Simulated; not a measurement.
# Nb2B3: one candidate structure, part 3 of 3

Aim: relax Nb2B3 from this start, structure listed in a database for this formula (Cmcm, No. 63), and see where it ends.

DFT PBE, scalar-relativistic, plane waves, PAW.

### Step 4. Changed: accuracy high

Contents of input.yaml:

```yaml
crystal:
  lattice:
    - [1.6566704041, -9.7641352951, 0.0]
    - [1.6566704041, 9.7641352951, 0.0]
    - [0.0, 0.0, 3.1336670515]
  atoms:
    - { symbol: Nb, position: [0.5688966423, 0.4311033577, 0.75] }
    - { symbol: Nb, position: [0.4311033577, 0.5688966423, 0.25] }
    - { symbol: Nb, position: [0.2975438159, 0.7024561841, 0.75] }
    - { symbol: Nb, position: [0.7024561841, 0.2975438159, 0.25] }
    - { symbol: B, position: [0.9770753152, 0.0229246848, 0.75] }
    - { symbol: B, position: [0.0229246848, 0.9770753152, 0.25] }
    - { symbol: B, position: [0.8843805988, 0.1156194012, 0.75] }
    - { symbol: B, position: [0.1156194012, 0.8843805988, 0.25] }
    - { symbol: B, position: [0.1650250723, 0.8349749277, 0.75] }
    - { symbol: B, position: [0.8349749277, 0.1650250723, 0.25] }
basis:
  ecutwfc: 420
kpoints:
  mp_grid: { grid: [12, 12, 12] }
hamiltonian:
  xc: pbe
scf:
  occupations: { method: gaussian, width: 0.1 }
output:
  forces: true
  eigenvalues: true
  stress: true
accuracy: high
```

The run is started by

```
$ dft run input.yaml --threads 1 --pin off --max-ram 2560MiB --backend cpu --events-out ev --progress --plain --runs-dir out
```

Standard output (excerpt; [...] marks lines left out):

```text
Warning: RAYON_NUM_THREADS=1 ignored (pool sized by the plan → 1); use --threads N
[...]
Pseudopotentials: kind: paw
Pseudopotential: Nb, paw, valence charge 13, recommended cutoff 420 eV (normal), Nb.paw
Pseudopotential: B, paw, valence charge 3, recommended cutoff 420 eV (normal), B.paw
Functional definition: PBE
[...]
Crystal: 10 atoms, lattice volume = 101.380 Å³
[...]
  atom   5  B     -0.00000000     0.00072737    -0.00000000
  atom   6  B      0.00000000    -0.00072737     0.00000000
  atom   7  B      0.00000000    -0.00122195    -0.00000000
  atom   8  B     -0.00000000     0.00122195     0.00000000
[...]
--- Stress (GPa, compression-positive) ---
       -0.006052       0.000000       0.000000
        0.000000      -0.005187      -0.000000
        0.000000      -0.000000      -0.009982
  P = ⅓ Tr σ = -0.0071 GPa (-0.071 kbar)
--- Band table (eV; the first three rows and the last of 301) ---
[...]
```

Wall time 37 s (1 thread of Intel Xeon 6975P-C (Granite Rapids), shared host); peak memory 1.1 GiB.

| run | ending | energy change | pressure (GPa) | gap (eV) | force (eV/Å) | cycles | time |
| --- | --- | --- | --- | --- | --- | --- | --- |
| step 3 | converged | 0 | 0.0 | 0.00 | 0.00 | - | 4.2 min |
| variant | converged | 0.0 meV/atom | 0.0 | 0.00 | 0.00 | 8 | 37 s |

The changed input (accuracy level) leaves the energy the same to the digits printed.

### Step 5. Results

This closing draws on all 3 parts. Changes of volume or cell count from the first structure of part 1.

Formation energies count from the elements, computed with the same settings in runs not shown here.

```
                          quantity                                                                       value
               cell (conventional)  a = 3.313 Å, b = 19.528 Å, c = 3.134 Å, α = 90.00°, β = 90.00°, γ = 90.00°
                       space group                                                               Cmcm (No. 63)
                            volume                                                               10.14 Å³/atom
                   gap on the mesh                                                                none (metal)
formation energy from the elements                                                              -0.783 eV/atom
```

**Reading.** The space group stayed Cmcm, and from the first guess the volume went from 10.21 to 10.14 Å³/atom. With -0.78 eV/atom it lies under the elements, which doesn't yet make it stable against other compounds of them.
